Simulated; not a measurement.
**CdTe: symmetry broken, then relaxed**

The task, for CdTe: disturb the structure and relax it again and break the symmetry and see whether a relaxation comes back.

The COD entry's cell or inner coordinates are ideal or old and differ from later refinements, so a difference from it is no clean test against experiment.

Program: an electronic-structure code. Level of theory: DFT PBE, scalar-relativistic, plane waves, PAW. These are calculated values, not measurements.

3 further runs of the same task are left out: 3 set aside as unsound or not needed.

## 1. Starting point

It takes space group F-43m (No. 216, cubic). The conventional cell has a = 6.617 Å, b = 6.617 Å, c = 6.617 Å, α = 90.00°, β = 90.00°, γ = 90.00°. Cd (site symmetry -43m) has 4 Te at 2.87 Å as nearest neighbours. Te (site symmetry -43m) is surrounded by 4 Cd at 2.87 Å.

As a file:

```cif
data_structure
_symmetry_space_group_name_H-M 'P 1'
_symmetry_Int_Tables_number 1
_cell_length_a 9.3584
_cell_length_b 9.3584
_cell_length_c 9.3584
_cell_angle_alpha 60.000
_cell_angle_beta 60.000
_cell_angle_gamma 60.000
_cell_volume 579.54
loop_
_atom_site_label
_atom_site_type_symbol
_atom_site_fract_x
_atom_site_fract_y
_atom_site_fract_z
_atom_site_occupancy
Cd1 Cd 0.50000 0.00000 0.50000 1
Cd2 Cd 0.50000 0.50000 0.50000 1
Cd3 Cd 0.00000 0.00000 0.50000 1
Cd4 Cd 0.00000 0.50000 0.50000 1
Cd5 Cd 0.50000 0.00000 0.00000 1
Cd6 Cd 0.50000 0.50000 0.00000 1
Cd7 Cd 0.00000 0.00000 0.00000 1
Cd8 Cd 0.00000 0.50000 0.00000 1
Te1 Te 0.12500 0.12500 0.12500 1
Te2 Te 0.12500 0.62500 0.12500 1
Te3 Te 0.62500 0.12500 0.12500 1
Te4 Te 0.62500 0.62500 0.12500 1
Te5 Te 0.12500 0.12500 0.62500 1
Te6 Te 0.12500 0.62500 0.62500 1
Te7 Te 0.62500 0.12500 0.62500 1
Te8 Te 0.62500 0.62500 0.62500 1
```

It is built from the cell relaxed beforehand with the same method (36.22 Å³/atom).

## 2. The undisturbed cell

input.yaml

```yaml
crystal:
  lattice:
    - [0.0, 6.6173733836, -6.6173733836]
    - [6.6173733836, 6.6173733836, 0.0]
    - [6.6173733836, 0.0, -6.6173733836]
  atoms:
    - { symbol: Cd, position: [0.5, 0.0, 0.5] }
    - { symbol: Cd, position: [0.5, 0.5, 0.5] }
    - { symbol: Cd, position: [0.0, 0.0, 0.5] }
    - { symbol: Cd, position: [0.0, 0.5, 0.5] }
    - { symbol: Cd, position: [0.5, 0.0, 0.0] }
    - { symbol: Cd, position: [0.5, 0.5, 0.0] }
    - { symbol: Cd, position: [0.0, 0.0, 0.0] }
    - { symbol: Cd, position: [0.0, 0.5, 0.0] }
    - { symbol: Te, position: [0.125, 0.125, 0.125] }
    - { symbol: Te, position: [0.125, 0.625, 0.125] }
    - { symbol: Te, position: [0.625, 0.125, 0.125] }
    - { symbol: Te, position: [0.625, 0.625, 0.125] }
    - { symbol: Te, position: [0.125, 0.125, 0.625] }
    - { symbol: Te, position: [0.125, 0.625, 0.625] }
    - { symbol: Te, position: [0.625, 0.125, 0.625] }
    - { symbol: Te, position: [0.625, 0.625, 0.625] }
basis:
  ecutwfc: 420
kpoints:
  mp_grid: { grid: [4, 4, 4] }
hamiltonian:
  xc: pbe
scf:
  occupations: { method: gaussian, width: 0.05 }
output:
  forces: true
  stress: true
  eigenvalues: true
```

Started as:

```console
$ dft run input.yaml --threads 2 --pin off --max-ram 5120MiB --backend cpu --events-out ev --progress --plain --runs-dir out
```

Log (excerpt; [...] marks lines left out):

```text
Warning: RAYON_NUM_THREADS=2 ignored (pool sized by the plan → 2); use --threads N
[...]
Pseudopotentials: kind: paw
Pseudopotential: Cd, paw, valence charge 20, recommended cutoff 420 eV (normal), Cd.paw
Pseudopotential: Te, paw, valence charge 16, recommended cutoff 420 eV (normal), Te.paw
Functional definition: PBE
[...]
Crystal: 16 atoms, lattice volume = 579.545 Å³
Basis set: ecut = 420 eV, 11311 PW (Γ), exchange–correlation on 128×128×128 points (8 copies of the dense FFT grid, shifted against one another)
Bands: 173, of which v1, the nominal top of the filled ones, is band 144 counted from 1 (143 counted from 0)
Symmetry: 192 space group operations
Space group: F-43m (ITA 216), of the structure as read, at distance tolerance 8.3e-5 Å
k-points: 8 of 64 (time reversal used)
[...]
SCF iter   1: F=—  HF=-121882.712806 eV  |F-HF|=—  |Δ(HF+E_count)|=         —  Δρ=1.44e-3  dr2=3.09e-2  ethr=1.77e-3  ⟨swp⟩=6.5  Hψ=5106  notcnv=0  defer=28
[...]
SCF iter   8: F=-121882.709543 eV  HF=-121882.709543 eV  |F-HF|=7.42e-9  |Δ(HF+E_count)|=   9.10e-8  Δρ=5.27e-7  dr2=2.54e-9  ethr=3.47e-11  ⟨swp⟩=9.8  Hψ=5109  notcnv=0
[...]
SCF converged after 8 iterations
Free energy (F): -121882.709543 eV
[...]
E sigma→0 (E₀):  -121882.709543 eV
Fermi energy:    6.902581 eV
[...]
--- Forces (eV/Å), atoms counted from 1 ---
  atom   1  Cd     0.00000000     0.00000000    -0.00000000
  atom   2  Cd     0.00000000     0.00000000    -0.00000000
  atom   3  Cd     0.00000000    -0.00000000     0.00000000
  atom   4  Cd     0.00000000     0.00000000    -0.00000000
  atom   5  Cd     0.00000000    -0.00000000    -0.00000000
  atom   6  Cd     0.00000000     0.00000000    -0.00000000
  atom   7  Cd     0.00000000     0.00000000     0.00000000
  atom   8  Cd     0.00000000     0.00000000    -0.00000000
[...]
--- Stress (GPa, compression-positive) ---
        0.014745       0.000000      -0.000000
        0.000000       0.014745      -0.000000
       -0.000000      -0.000000       0.014745
  P = ⅓ Tr σ = 0.0147 GPa (0.147 kbar)
--- Band table (eV; the first three rows and the last of 8) ---
[...]
```

It took 45 s on 2 threads of Intel Xeon Platinum 8259CL at 2.50GHz (Skylake/Cascade Lake), shared host; peak memory 1.6 GiB.

The cell is repeated 8 times, 16 atoms in all. The reference gives a free energy of -121882.7095 eV, pressure 0.01 GPa, largest force 0.000 eV/Å and gap on the mesh 0.59 eV.

## 3. Breaking the symmetry

Cell sheared at random, sigma 0.06, atoms nudged by 0.01 Å. Displacements in the unstrained cell, with the mean shift removed:

| atom | ux (Å) | uy (Å) | uz (Å) |
| --- | --- | --- | --- |
| Cd1 | -0.009 | 0.003 | -0.011 |
| Cd2 | -0.001 | -0.010 | 0.000 |
| Cd3 | -0.015 | -0.016 | -0.003 |
| Cd4 | 0.002 | -0.003 | -0.009 |
| Cd5 | 0.010 | 0.004 | 0.002 |
| Cd6 | 0.008 | -0.016 | -0.005 |
| Cd7 | 0.006 | 0.016 | 0.004 |
| Cd8 | -0.003 | -0.022 | -0.008 |
| Te9 | 0.007 | 0.027 | 0.003 |
| Te10 | 0.000 | 0.010 | 0.012 |
| Te11 | -0.016 | 0.007 | 0.010 |
| Te12 | 0.005 | 0.006 | -0.003 |
| Te13 | 0.011 | -0.004 | 0.018 |
| Te14 | 0.007 | -0.003 | 0.005 |
| Te15 | 0.000 | -0.007 | 0.000 |
| Te16 | -0.012 | 0.008 | -0.014 |

Strain (xx, yy, zz, yz, xz, xy; engineering shear): (0.0296, 0.0110, -0.0406, 0.0857, -0.0568, -0.1234).

## 4. Single point of the disturbed structure

input.yaml

```yaml
crystal:
  lattice:
    - [-0.2202914367, 6.406467474, -6.0650371582]
    - [6.4052132228, 6.2819615257, 0.0957854884]
    - [7.0011979144, -0.69177018, -6.5365159014]
  atoms:
    - { symbol: Cd, position: [0.5017454608, -0.0013335185, 0.4999221295] }
    - { symbol: Cd, position: [0.4992899126, 0.499258798, 0.5006563234] }
    - { symbol: Cd, position: [8.43251e-05, -0.0025726227, 0.5003087712] }
    - { symbol: Cd, position: [0.0003473305, 0.4992073466, 0.5010535327] }
    - { symbol: Cd, position: [0.499409042, 0.0012192021, 0.0002559331] }
    - { symbol: Cd, position: [0.4985802511, 0.4990194575, 0.002179487] }
    - { symbol: Cd, position: [0.000508318, 0.0019512197, -0.0010830571] }
    - { symbol: Cd, position: [-0.0007773538, 0.4974931595, 0.0019804128] }
    - { symbol: Te, position: [0.1262845429, 0.1278328869, 0.1232706063] }
    - { symbol: Te, position: [0.1248687505, 0.6266115286, 0.1233675013] }
    - { symbol: Te, position: [0.6260282089, 0.1251025762, 0.1225324844] }
    - { symbol: Te, position: [0.6252743238, 0.6255755826, 0.1252223407] }
    - { symbol: Te, position: [0.1225192101, 0.126908615, 0.6247942433] }
    - { symbol: Te, position: [0.1238162454, 0.6256559815, 0.6254752839] }
    - { symbol: Te, position: [0.6244553948, 0.1244944368, 0.6255147503] }
    - { symbol: Te, position: [0.6275660373, 0.6235753503, 0.6245492571] }
basis:
  ecutwfc: 420
kpoints:
  mp_grid: { grid: [4, 4, 4] }
hamiltonian:
  xc: pbe
scf:
  occupations: { method: gaussian, width: 0.05 }
output:
  forces: true
  stress: true
  eigenvalues: true
```

Started as:

```console
$ dft run input.yaml --threads 2 --pin off --max-ram 5120MiB --backend cpu --events-out ev --progress --plain --runs-dir out
```

Log:

```text
Warning: RAYON_NUM_THREADS=2 ignored (pool sized by the plan → 2); use --threads N
Engine: dft, x86_64-unknown-linux-gnu
[... 4 set-up lines as earlier in the session ...]
  parameter kappa = 0.804
  parameter beta = 0.06672455060314922
  exchange = pbe_x(kappa = kappa, mu = beta*pi^2/3)
  correlation = pbe_c(beta = beta)
Crystal: 16 atoms, lattice volume = 575.174 Å³
Basis set: ecut = 420 eV, 11227 PW (Γ), exchange–correlation on 120×120×144 points (8 copies of the dense FFT grid, shifted against one another)
Bands: 173, of which v1, the nominal top of the filled ones, is band 144 counted from 1 (143 counted from 0)
Symmetry: 1 space group operations
Space group: P1 (ITA 1), of the structure as read, at distance tolerance 8.3e-5 Å
k-points: 36 of 64 (time reversal used)
Non-local potential: Cd, projectors of the file, l = 0: 3, l = 1: 2, l = 2: 2, l = 3: 1
Non-local potential: Te, projectors of the file, l = 0: 2, l = 1: 2, l = 2: 2, l = 3: 2
PAW form: soft (Blöchl's): semilocal exchange-correlation on the pseudo side does not see the compensation charge
PAW one-centre angular grid: Cd, 590 points (default); XC on 64 Gauss nodes
PAW one-centre angular grid: Te, 590 points (default); XC on 64 Gauss nodes
Initial density: superposition of atomic densities (neutral atoms: chi_scale 0, normalization atom), corrected by the library's trained network
Initial wavefunctions: pseudopotential atomic-orbital guess
Functional: x = pbe(κ = 0.804, μ = 0.2195149727645171), c = pbe(β = 0.06672455060314922)
SCF iter   1: F=—  HF=-121881.340300 eV  |F-HF|=—  |Δ(HF+E_count)|=         —  Δρ=1.35e-3  dr2=2.41e-2  ethr=1.77e-3  ⟨swp⟩=6.3  Hψ=22720  notcnv=0  defer=187
preconditioner: auto → Resta (q_TF=auto, 2.431 Å⁻¹)  ε∞=3.9  [insulator: Δε(μ)=0.522 eV  Ē_g=10.951 eV  σ=0.050 eV  W_gap=1.00  n_scr=138 (ndim 8)  ℏωp=18.6 eV  f_vac=0.203  D(μ)=0.00/eV (n_scr^D=0)  ε∞_Penn≈3.9]
SCF iter   2: F=—  HF=-121881.339497 eV  |F-HF|=—  |Δ(HF+E_count)|=   8.02e-4  Δρ=7.66e-4  dr2=6.93e-3  ethr=8.37e-6  ⟨swp⟩=2.0  Hψ=9778  notcnv=0  defer=492
SCF iter   3: F=—  HF=-121881.339574 eV  |F-HF|=—  |Δ(HF+E_count)|=   7.64e-5  Δρ=3.64e-4  dr2=6.12e-4  ethr=2.41e-6  ⟨swp⟩=2.0  Hψ=8002  notcnv=0  defer=257
automatic band count: iteration 3 solves 166 bands in place of 173: the levels show a gap, and the empty bands left out lie too high to hold charge; the band table lists the bands solved (type scf.n_extra_bands for more)
SCF iter   4: F=—  HF=-121881.339623 eV  |F-HF|=—  |Δ(HF+E_count)|=   4.92e-5  Δρ=1.08e-4  dr2=1.09e-4  ethr=2.13e-7  ⟨swp⟩=2.0  Hψ=10154  notcnv=0  defer=257
SCF iter   5: F=—  HF=-121881.339744 eV  |F-HF|=—  |Δ(HF+E_count)|=   1.21e-4  Δρ=3.28e-5  dr2=1.11e-5  ethr=3.77e-8  ⟨swp⟩=2.0  Hψ=8002  notcnv=0  defer=257
SCF iter   6: F=—  HF=-121881.339642 eV  |F-HF|=—  |Δ(HF+E_count)|=   1.02e-4  Δρ=1.17e-5  dr2=9.62e-7  ethr=3.85e-9  ⟨swp⟩=2.0  Hψ=8002  notcnv=0  defer=257
SCF iter   7: F=—  HF=-121881.339644 eV  |F-HF|=—  |Δ(HF+E_count)|=   2.17e-6  Δρ=4.30e-6  dr2=1.31e-7  ethr=3.34e-10  ⟨swp⟩=2.0  Hψ=9402  notcnv=0  defer=257
```

Wall time 3.4 min (2 threads of Intel Xeon Platinum 8259CL at 2.50GHz (Skylake/Cascade Lake), shared host).

Time ran out before the run ended; nothing from it is used below.

## 5. The reference cell

Reference values: F = -15235.3387 eV; pressure 0.01 GPa; largest force 0.000 eV/Å; gap on the mesh 0.59 eV. It was computed beforehand with the settings of the runs below.

## 6. Breaking the symmetry

All atoms moved at random, sigma 0.02 Å a component, cell strained at random, sigma 0.01. Displacements in the unstrained cell, with the mean shift removed:

| atom | ux (Å) | uy (Å) | uz (Å) |
| --- | --- | --- | --- |
| Cd1 | 0.003 | 0.025 | 0.020 |
| Te2 | -0.003 | -0.025 | -0.020 |

Strain (xx, yy, zz, yz, xz, xy; engineering shear): (-0.0163, -0.0088, 0.0103, 0.0117, -0.0112, 0.0163).

## 7. The disturbed cell, one point

input.yaml

```yaml
crystal:
  lattice:
    - [0.0083970333, 3.2988308581, 3.3619969313]
    - [3.2363264057, 0.0463445963, 3.3240493682]
    - [3.2818472804, 3.3064041698, 0.0008237216]
  atoms:
    - { symbol: Cd, position: [0.0063467763, -0.0002453306, 0.001188998] }
    - { symbol: Te, position: [0.7436532237, 0.7502453306, 0.748811002] }
basis:
  ecutwfc: 420
kpoints:
  mp_grid: { grid: [8, 8, 8] }
hamiltonian:
  xc: pbe
scf:
  occupations: { method: gaussian, width: 0.05 }
output:
  forces: true
  stress: true
  eigenvalues: true
  write_density: true
  write_potential: true
  elf: true
  volumetric_format: npy
```

Started as:

```console
$ dft run input.yaml --threads 2 --pin off --max-ram 5120MiB --backend cpu --events-out ev --progress --plain --runs-dir out
```

Log (excerpt; [...] marks lines left out):

```text
Warning: RAYON_NUM_THREADS=2 ignored (pool sized by the plan → 2); use --threads N
[...]
[... 4 set-up lines as earlier in the session ...]
[...]
Crystal: 2 atoms, lattice volume = 71.350 Å³
Basis set: ecut = 420 eV, 1403 PW (Γ), exchange–correlation on 64×64×64 points (8 copies of the dense FFT grid, shifted against one another)
Bands: 22, of which v1, the nominal top of the filled ones, is band 18 counted from 1 (17 counted from 0)
[... 1 set-up line as earlier in the session ...]
Space group: P1 (ITA 1), of the structure as read, at distance tolerance 4.1e-5 Å
k-points: 260 of 512 (time reversal used)
[...]
SCF iter   1: F=—  HF=-15235.323375 eV  |F-HF|=—  |Δ(HF+E_count)|=         —  Δρ=1.46e-3  dr2=3.86e-3  ethr=1.77e-3  ⟨swp⟩=6.0  Hψ=27099  notcnv=0
[...]
SCF iter   6: F=-15235.322682 eV  HF=-15235.322682 eV  |F-HF|=4.34e-8  |Δ(HF+E_count)|=   1.98e-6  Δρ=3.51e-6  dr2=1.07e-8  ethr=2.78e-10  ⟨swp⟩=11.9  Hψ=41240  notcnv=0
[...]
SCF converged after 6 iterations
Free energy (F): -15235.322682 eV
[...]
E sigma→0 (E₀):  -15235.322682 eV
Fermi energy:    7.153177 eV
[...]
--- Forces (eV/Å), atoms counted from 1 ---
  atom   1  Cd    -0.05768770    -0.11924247    -0.24008702
  atom   2  Te     0.05768018     0.11924516     0.24007186
[...]
--- Stress (GPa, compression-positive) ---
        0.850594      -0.996383      -0.132562
       -0.996383       0.729653      -0.383868
       -0.132562      -0.383868       0.383830
  P = ⅓ Tr σ = 0.6547 GPa (6.547 kbar)
--- Band table (eV; the first three rows and the last of 260) ---
  k-point 0: bands = ["-95.2052", "-56.2696", "-56.2682", "-56.2649", "-29.1184", "-29.1149", "-29.1048", "-29.1010", "-29.0988", "-4.1110", "-1.3447", "-1.3318", "-1.2914", "-1.0961", "-1.0941", "6.7268", "6.8233", "6.8596", "7.4468", "11.3470", "11.4443", "11.6045"]
[...]
```

Wall time 26 s (2 threads of Intel Xeon Platinum 8259CL at 2.50GHz (Skylake/Cascade Lake), shared host); peak memory 0.71 GiB.

Density in a lattice plane of the grid's cell (edges 4.71 and 4.66 Å, at 0.750 of the third edge), which holds Te.

Ten even steps from '0' (0.01 e/Å³) to '9' (17.50 e/Å³):
```
000000000000000000000000
000000000000001121100000
000000000000001345420000
000000000000001368752000
000000000000000269984100
000000000000000136885210
000000000000000012454210
000000000000000000122100
000000000000000000000000
000000000000000000000000
000000000000000000000000
000000000000000000000000
000000000000000000000000
000000000000000000000000
000000000000000000000000
000000000000000000000000
000000000000000000000000
000000000000000000000000
000000000000000000000000
000000000000000000000000
```
Columns run along the first of these edges and rows up along the second, over one cell in 24 and 20 even steps from the bottom left corner. Atoms in the plane (fractional): Te at (0.74, 0.75).

ELF in the same plane.

Ten even steps from '0' (0.01) to '9' (0.70):
```
222232223699876666789974
422222223699765433568997
743222223699764100135799
974222223689864100002579
997421123589875200200367
898631112368986410000257
799742101247987652100256
789752100125788875433457
889753100012578987766677
999753100000246899888888
998642100000013578999999
876542100000001246788888
544332100000000113445555
222221100000000011223322
222222111111111111122222
232222222234444322222222
333322223456777664322222
344432223578888888643222
234433223689988899985322
223333223699887778999632
```
Columns run along the first of these edges and rows up along the second, over one cell in 24 and 20 even steps from the bottom left corner. Atoms in the plane (fractional): Te at (0.74, 0.75).

Both are smooth fields of the valence electrons: close to the nuclei they are not physical.

The highest ELF values outside the cores: 0.70 beside Te, off the lines to its neighbours, 1.3 Å from Te; 0.67 on the Te–Cd line, 1.3 Å from Te.

[end of part 1 of 2]
